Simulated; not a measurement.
# Cu: element swaps in one structure, part 2 of 2

Aim: put other elements on the sites of Cu (Cu → Sn), relax each crystal within the symmetry of the start, and see how size, gap and stability follow.

DFT r2SCAN, scalar-relativistic, plane waves, PAW. Earlier steps stand in the parts before.

## (5) Relaxing cell and atoms (Sn)

input.yaml reads:

```yaml
crystal:
  lattice:
    - [3.3995869838, 0.0, 0.0]
    - [-1.6997934919, 2.9441286903, 0.0]
    - [0.0, 0.0, 10.8547749386]
  atoms:
    - { symbol: Sn, position: [0.0, 0.0, 0.0] }
    - { symbol: Sn, position: [0.3333333333, 0.6666666667, 0.25] }
    - { symbol: Sn, position: [0.0, 0.0, 0.5] }
    - { symbol: Sn, position: [0.6666666667, 0.3333333333, 0.75] }
basis:
  ecutwfc: 500
kpoints:
  mp_grid: { grid: [12, 12, 4] }
hamiltonian:
  xc: r2scan
scf:
  occupations: { method: gaussian, width: 0.1 }
output:
  forces: true
  stress: true
  eigenvalues: true
relax:
  adjacent_minimum: "off"
  f_tol: 0.01
  max_steps: 60
  cell: { stress_tol: 0.1 }
```

Launch:

```bash
dft run input.yaml --threads 1 --pin off --max-ram 2560MiB --backend cpu --events-out ev --progress --plain --runs-dir out
```

The log of the run (excerpt; [...] marks lines left out):

```text
Warning: RAYON_NUM_THREADS=1 ignored (pool sized by the plan → 1); use --threads N
[...]
Pseudopotentials: kind: paw
Pseudopotential: Sn, paw, valence charge 14, recommended cutoff 500 eV (meta_gga), Sn.paw
Functional definition: r2SCAN
[...]
Crystal: 4 atoms, lattice volume = 108.644 Å³
Basis set: ecut = 500 eV, 2787 PW (Γ), exchange–correlation on 100×100×320 points (64 copies of the dense FFT grid, shifted against one another)
Bands: 34, of which v1, the nominal top of the filled ones, is band 28 counted from 1 (27 counted from 0)
Symmetry: 24 space group operations
Space group: P63/mmc (ITA 194), of the structure as read, at distance tolerance 4.8e-5 Å
k-points: 57 of 576
[...]
SCF iter   1: F=—  HF=-24153.534689 eV  |F-HF|=—  |Δ(HF+E_count)|=         —  Δρ=5.07e-3  dr2=1.29e-2  dr2_τ=7.80e-4  ethr=1.77e-3  ⟨swp⟩=7.0  Hψ=8490  notcnv=0
[...]
  atom   3  Sn     0.00000000     0.00000000    -0.00000000
  atom   4  Sn    -0.00000000    -0.00000000     0.00000000
[...]
--- Stress (GPa, compression-positive) ---
       -0.045291       0.000000       0.000000
        0.000000      -0.045291       0.000000
        0.000000       0.000000      -0.023811
  P = ⅓ Tr σ = -0.0381 GPa (-0.381 kbar)
--- Band table (eV; the first three rows and the last of 57) ---
[...]
--- Relaxed structure (1 steps of the walk, 1 accepted, 1 SCFs on fresh bases) ---
  F+E_penalty+E_count = -24153.55837823 eV   max|allowed force component| = 7.401e-17 eV/Å   (the final SCF, on the basis selected at the relaxed cell)
  cell:  # Å, volume = 108.6435 Å³
    - [3.3995869837736055, 0.0, 0.0]
    - [-1.6997934918868027, 2.9441286903228585, 0.0]
    - [0.0, 0.0, 10.8547749386]
  atoms:
    - { symbol: Sn, position: [0.0, 0.0, 0.0] }
    - { symbol: Sn, position: [0.3333333333333333, 0.6666666666666667, 0.25] }
    - { symbol: Sn, position: [0.0, 0.0, 0.5] }
    - { symbol: Sn, position: [0.6666666666666667, 0.3333333333333333, 0.7499999999999999] }
```

Run time: 92 s. Hardware: 1 thread of Intel Xeon at 2.50GHz (Skylake/Cascade Lake), shared host; peak memory 0.71 GiB.

The steps of the relaxation:

```
step  energy from step 1 (eV/cell)  largest force component (eV/Å)  pressure (GPa)  volume (Å³)
   1                        0.0000                          0.0000           -0.04       108.64
   2                        0.0000                          0.0000           -0.04       108.64
```

Step 1 is the start. Step 2 repeats the geometry before it on a plane-wave basis chosen anew for that cell, so its energy need not be comparable with the rows above.

|  | before | after | change |
| --- | --- | --- | --- |
| a (Å) | 3.400 | 3.400 | 0.0 % |
| b (Å) | 3.400 | 3.400 | 0.0 % |
| c (Å) | 10.855 | 10.855 | 0.0 % |
| volume (Å³/atom) | 27.16 | 27.16 | 0.0 % |
| shortest distance (Å) | 3.349 | 3.349 | 0.0 % |
| space group (0.01 Å) | P6_3/mmc | P6_3/mmc | same |

The run keeps the 24 symmetry operations of the start, so it could not have lowered the symmetry.

## (6) The crystals compared

Lengths are those of the vectors of the cell that was run:

| swap | formula | volume (Å³/atom) | a (Å) | b (Å) | c (Å) | gap (eV) | space group |
| --- | --- | --- | --- | --- | --- | --- | --- |
| none | Cu | 11.45 | 2.529 | 2.529 | 8.264 | metal | P6_3/mmc (194) |
| Cu → Sn | Sn | 27.16 | 3.400 | 3.400 | 10.855 | metal | P6_3/mmc (194) |

Lengths are those of the computed cell.

## (7) Outcome

What follows sums up all 2 parts.

| quantity | value |
| --- | --- |
| Cu → Sn (Sn) | 27.16 Å³/atom, gap none (metal) |

What this shows: The volume per atom moves by +137.3 % with Cu → Sn. Both are metals at this level.
